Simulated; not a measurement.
# CH6ClNSi2: a spread of methods and bases, part 2 of 2

Gaussian basis; the settings change from run to run. The steps go on from the part before.

### 7 B2GP-PLYP/def2-mTZVPP

Set apart from the defaults: high accuracy, the search for lower states set to full.

Input file in.yaml:

```yaml
crystal:
  periodic: [false, false, false]
  atoms:
    - {symbol: Si, position_ang: [-0.946796, 0.997938, -1.069936]}
    - {symbol: C, position_ang: [0.462672, 0.211774, -0.142969]}
    - {symbol: N, position_ang: [0.470160, -1.320786, -0.182571]}
    - {symbol: Si, position_ang: [0.334051, -0.741394, 1.405492]}
    - {symbol: Cl, position_ang: [1.935868, -0.746527, 2.670320]}
    - {symbol: H, position_ang: [-0.824202, 0.770730, -2.536336]}
    - {symbol: H, position_ang: [-2.231502, 0.411638, -0.605732]}
    - {symbol: H, position_ang: [-0.958236, 2.464380, -0.812186]}
    - {symbol: H, position_ang: [1.440481, 0.686631, -0.257119]}
    - {symbol: H, position_ang: [1.268097, -1.754803, -0.621776]}
    - {symbol: H, position_ang: [-0.884994, -1.036584, 2.173312]}
basis:
  gaussian: {orbitals: def2-mTZVPP}
hamiltonian: {xc: {name: B2GP-PLYP}}
accuracy: high
scf: {lower_state_search: full}
```

Started as:

```sh
> dft run in.yaml --threads 4 --pin off --events-out ev --progress --plain --max-ram 10444MiB
```

What it wrote (excerpt; [...] marks lines left out):

```text
Functional definition: B2GP-PLYP
  name "B2GP-PLYP"
  cite "Karton, Tarnopolsky, Lamère, Schatz & Martin, J. Phys. Chem. A 112, 12868 (2008) doi:10.1021/jp801805p"
  cite "Becke, Phys. Rev. A 38, 3098 (1988) doi:10.1103/PhysRevA.38.3098"
  cite "Lee, Yang & Parr, Phys. Rev. B 37, 785 (1988) doi:10.1103/PhysRevB.37.785"
[...]
3107 factors; integrals over basis functions are off by at most 2.9e-8 eV
[...]
mean field -30878.98440288 eV, -1134.7817462785 hartree, gradient 7.2e-8 eV, S^2 0.000000; 0 other end points of the search recorded, 0 dependent functions left out
17 core orbitals not correlated: weight in the atoms' cores, before any rotation towards them, 1.000 or more for the frozen orbitals, at most 0.000 for the correlated occupied ones
reference -30878.98442601 eV, -1134.7817471286 hartree; 15, 15 occupied and 122, 122 virtual orbitals, 3107 factors
second order -21.90062730 eV of doubles, -0.00000000 eV of singles
Total energy: -30886.86865184 eV, -1135.0714870837 hartree
```

Run time: 7.5 s. Hardware: 4 threads, shared host; peak memory 0.78 GiB.

### 8 B97M-V/6-31++G**

Set apart from the defaults: unrestricted orbitals, a grid of angular degree 11.

Edit in.yaml of step 7 so:

```diff
@@ -15,5 +15,5 @@
 basis:
-  gaussian: {orbitals: def2-mTZVPP}
-hamiltonian: {xc: {name: B2GP-PLYP}}
-accuracy: high
-scf: {lower_state_search: full}
+  gaussian: {orbitals: "6-31++G**", final_grid: {core_spheres: 5, valence_spheres: 4, degree: 11}}
+magnetization: {spin_polarized: true, initial_magnetization: 0}
+hamiltonian: {xc: {name: B97M-V}}
+output: {forces: true}
```

Same command.

What it wrote (excerpt; [...] marks lines left out):

```text
Functional definition: B97M-V
  name "B97M-V"
  cite "Mardirossian & Head-Gordon, J. Chem. Phys. 142, 074111 (2015) doi:10.1063/1.4907719"
  cite "Becke, J. Chem. Phys. 107, 8554 (1997) doi:10.1063/1.475007"
  cite "Vydrov & Van Voorhis, J. Chem. Phys. 133, 244103 (2010) doi:10.1063/1.3521275"
  # Of w^i u^j: cxij and so on, Table III.
[...]
  gx(w, u) = cx00 + cx01*u + cx02*u^2 + (cx10 + cx11*u)*w
  gss(w, u) = css00 + css02*u^2 + css10*w + (css32*w^3 + css42*w^4)*u^2
  gos(w, u) = cos00 + cos01*u + cos03*u^3 + cos10*w + cos32*w^3*u^2
[...]
      + integral(e_c_pw_mod_opposite_spin*gos(b97_w_opposite, b97_u_opposite)) + vv10(b, c)
1470 factors; their error is unknown
[...]
mean field -30894.46535153 eV, -1135.3506606479 hartree, gradient 4.4e-5 eV, S^2 0.000000; 0 other end points of the search recorded, 0 dependent functions left out
[...]
Atom 1 at     0.462672     0.211774    -0.142969 Å, force     0.261375     0.239556    -0.092203 eV/Å
Atom 2 at     0.470160    -1.320786    -0.182571 Å, force     0.041205    -0.271474    -0.092330 eV/Å
Atom 3 at     0.334051    -0.741394     1.405492 Å, force    -0.313025    -0.037923     0.232008 eV/Å
Atom 4 at     1.935868    -0.746527     2.670320 Å, force     0.106747     0.066630     0.133762 eV/Å
Atom 5 at    -0.824202     0.770730    -2.536336 Å, force    -0.003101    -0.008221    -0.026493 eV/Å
Atom 6 at    -2.231502     0.411638    -0.605732 Å, force     0.068072     0.000410     0.076860 eV/Å
Atom 7 at    -0.958236     2.464380    -0.812186 Å, force    -0.020590    -0.000516    -0.046187 eV/Å
Atom 8 at     1.440481     0.686631    -0.257119 Å, force     0.012538    -0.010683     0.026956 eV/Å
Atom 9 at     1.268097    -1.754803    -0.621776 Å, force    -0.095527     0.040292    -0.151976 eV/Å
Atom 10 at    -0.884994    -1.036584     2.173312 Å, force     0.044705    -0.044908    -0.029227 eV/Å
Dipole moment:     0.165036    -0.024390     0.012536 e Å
```

Wall time 4.1 s (4 threads, shared host).

Largest force 0.391 eV/Å, dipole 0.80 D, ⟨S²⟩ 0.000.

### 9 HSE06/def2-mTZVPP

Options: a point charge of -1.00 e beside it.

Edit in.yaml of step 8 so:

```diff
@@ -15,5 +15,3 @@
 basis:
-  gaussian: {orbitals: "6-31++G**", final_grid: {core_spheres: 5, valence_spheres: 4, degree: 11}}
-magnetization: {spin_polarized: true, initial_magnetization: 0}
-hamiltonian: {xc: {name: B97M-V}}
-output: {forces: true}
+  gaussian: {orbitals: def2-mTZVPP, point_charges: [{charge: -1.00, position_ang: [6.561, -0.274, 0.199]}]}
+hamiltonian: {xc: {name: HSE06}}
```

Same command.

What it wrote (excerpt; [...] marks lines left out):

```text
Functional definition: HSE06
  name "HSE06"
  cite "Heyd, Scuseria & Ernzerhof, J. Chem. Phys. 118, 8207 (2003) doi:10.1063/1.1564060"
  cite "Krukau, Vydrov, Izmaylov & Scuseria, J. Chem. Phys. 125, 224106 (2006) doi:10.1063/1.2404663"
  cite "Heyd & Scuseria, J. Chem. Phys. 120, 7274 (2004) doi:10.1063/1.1668634"
  cite "Ernzerhof & Perdew, J. Chem. Phys. 109, 3313 (1998) doi:10.1063/1.476928"
  cite "Perdew, Burke & Ernzerhof, Phys. Rev. Lett. 77, 3865 (1996) doi:10.1103/PhysRevLett.77.3865"
  parent pbe
[...]
  # The whole range is PBE's own exchange, as in plane waves. The composition of these papers is wPBEh.
[...]
1473 factors; their error is unknown
124 factors; integrals over basis functions are off by at most 3.5e-7 eV
[...]
mean field -30889.99771874 eV, -1135.1864781711 hartree, gradient 7.1e-5 eV, S^2 0.000000; 0 other end points of the search recorded, 0 dependent functions left out
reference -30889.99776533 eV, -1135.1864798834 hartree; 32, 32 occupied and 122, 122 virtual orbitals, 1473 factors
Total energy: -30889.99776533 eV, -1135.1864798834 hartree
```

Wall time 1.7 s (4 threads, shared host); peak memory 0.36 GiB.

### 10 B97M-V/STO-3G

This run has atoms shaken by 0.08 Å.

Input file in.yaml:

```yaml
crystal:
  periodic: [false, false, false]
  atoms:
    - {symbol: Si, position_ang: [-0.905786, 1.015247, -1.096803]}
    - {symbol: C, position_ang: [0.458573, 0.119017, -0.216151]}
    - {symbol: N, position_ang: [0.436899, -1.311128, -0.245120]}
    - {symbol: Si, position_ang: [0.428478, -0.768883, 1.367945]}
    - {symbol: Cl, position_ang: [2.061776, -0.680410, 2.677324]}
    - {symbol: H, position_ang: [-0.795741, 0.693260, -2.565298]}
    - {symbol: H, position_ang: [-2.319823, 0.401561, -0.659486]}
    - {symbol: H, position_ang: [-0.869859, 2.466161, -0.744507]}
    - {symbol: H, position_ang: [1.314068, 0.719272, -0.392263]}
    - {symbol: H, position_ang: [1.353621, -1.698082, -0.599867]}
    - {symbol: H, position_ang: [-0.826106, -1.150494, 2.089725]}
basis:
  gaussian: {orbitals: STO-3G}
hamiltonian: {xc: {name: B97M-V}}
output: {forces: true}
```

Launched as before.

What it wrote (excerpt; [...] marks lines left out):

```text
Functional definition: B97M-V
  name "B97M-V"
  cite "Mardirossian & Head-Gordon, J. Chem. Phys. 142, 074111 (2015) doi:10.1063/1.4907719"
  cite "Becke, J. Chem. Phys. 107, 8554 (1997) doi:10.1063/1.475007"
  cite "Vydrov & Van Voorhis, J. Chem. Phys. 133, 244103 (2010) doi:10.1063/1.3521275"
  # Of w^i u^j: cxij and so on, Table III.
[...]
  gx(w, u) = cx00 + cx01*u + cx02*u^2 + (cx10 + cx11*u)*w
  gss(w, u) = css00 + css02*u^2 + css10*w + (css32*w^3 + css42*w^4)*u^2
  gos(w, u) = cos00 + cos01*u + cos03*u^3 + cos10*w + cos32*w^3*u^2
[...]
      + integral(e_c_pw_mod_opposite_spin*gos(b97_w_opposite, b97_u_opposite)) + vv10(b, c)
513 factors; integrals over basis functions are off by at most 3.9e-5 eV
[...]
mean field -30548.30588127 eV, -1122.6295347511 hartree, gradient 2.7e-5 eV, S^2 0.000000; 0 other end points of the search recorded, 0 dependent functions left out
[...]
Atom 1 at     0.458573     0.119017    -0.216151 Å, force    -1.691260     4.144226     0.900498 eV/Å
Atom 2 at     0.436899    -1.311128    -0.245120 Å, force     1.478760    -4.880431    -2.054631 eV/Å
Atom 3 at     0.428478    -0.768883     1.367945 Å, force    -2.048176     0.428529     2.359511 eV/Å
Atom 4 at     2.061776    -0.680410     2.677324 Å, force     0.084318    -0.039778    -0.177837 eV/Å
Atom 5 at    -0.795741     0.693260    -2.565298 Å, force     0.007782     0.718035     1.239398 eV/Å
Atom 6 at    -2.319823     0.401561    -0.659486 Å, force     2.554246     1.279281    -0.715312 eV/Å
Atom 7 at    -0.869859     2.466161    -0.744507 Å, force     0.030431    -1.052169    -0.519772 eV/Å
Atom 8 at     1.314068     0.719272    -0.392263 Å, force     2.146691     0.072654    -0.274019 eV/Å
Atom 9 at     1.353621    -1.698082    -0.599867 Å, force    -0.275436    -0.121526    -0.184834 eV/Å
Atom 10 at    -0.826106    -1.150494     2.089725 Å, force     1.140074     0.374560    -0.362352 eV/Å
Dipole moment:    -0.007905     0.107084    -0.186240 e Å
```

Wall time 2.2 s (4 threads, shared host).

Largest force 5.498 eV/Å, dipole 1.03 D.

### 11 All runs side by side

| level | charge | multiplicity | geometry | functions | energy (eV) | time |
| --- | --- | --- | --- | --- | --- | --- |
| r2SCAN0/cc-pVDZ | 0 | 1 | relaxed | 112 | -30898.538 | 2.5 s |
| SPW92/def2-TZVPP | 1 | 2 | shaken | 272 | -30767.606 | 7 s |
| B3LYP/6-31++G** | 0 | 1 | relaxed | 143 | -30903.288 | 2.7 s |
| r2SCAN50/6-31G | 0 | 1 | relaxed | 69 | -30957.221 | 3.3 s |
| RPA/def2-TZVP | 0 | 1 | scaled | 209 | -30852.128 | 3.5 s |
| B2GP-PLYP/def2-mTZVPP | 0 | 1 | relaxed | 154 | -30886.869 | 7.5 s |
| B97M-V/6-31++G** | 0 | 1 | relaxed | 143 | -30894.465 | 4.1 s |
| HSE06/def2-mTZVPP | 0 | 1 | relaxed, point charge | 154 | -30889.998 | 1.7 s |
| B97M-V/STO-3G | 0 | 1 | shaken | 43 | -30548.306 | 2.2 s |

### 12 Results

This closing draws on all 2 parts.

| quantity | value |
| --- | --- |
| runs | 9 |
| quickest | HSE06/def2-mTZVPP, 1.7 s |
| slowest | B2GP-PLYP/def2-mTZVPP, 7.5 s |
| spread of total energies, same state and geometry | 70.4 eV |
| dipole, same state and geometry | 0.57 to 0.80 D |

B2GP-PLYP/def2-mTZVPP took 5 times as long as HSE06/def2-mTZVPP. The jobs differ in tasks and options as well as level. The totals spread over 70 eV; they can't be compared across methods or bases. Some of these runs are scalar-relativistic and others not, which shifts the totals of all-electron atoms past neon by eV; core potentials, where a basis has them, take the core out of the total altogether. At the PBE0-D4/def2-TZVP geometry and in the same state, runs without warnings or point charges leave forces up to 2.60 eV/Å (r2SCAN50/6-31G), against 5.5 eV/Å where the atoms were moved. At that geometry and state the dipole changes by 41 % between the lowest and highest value.
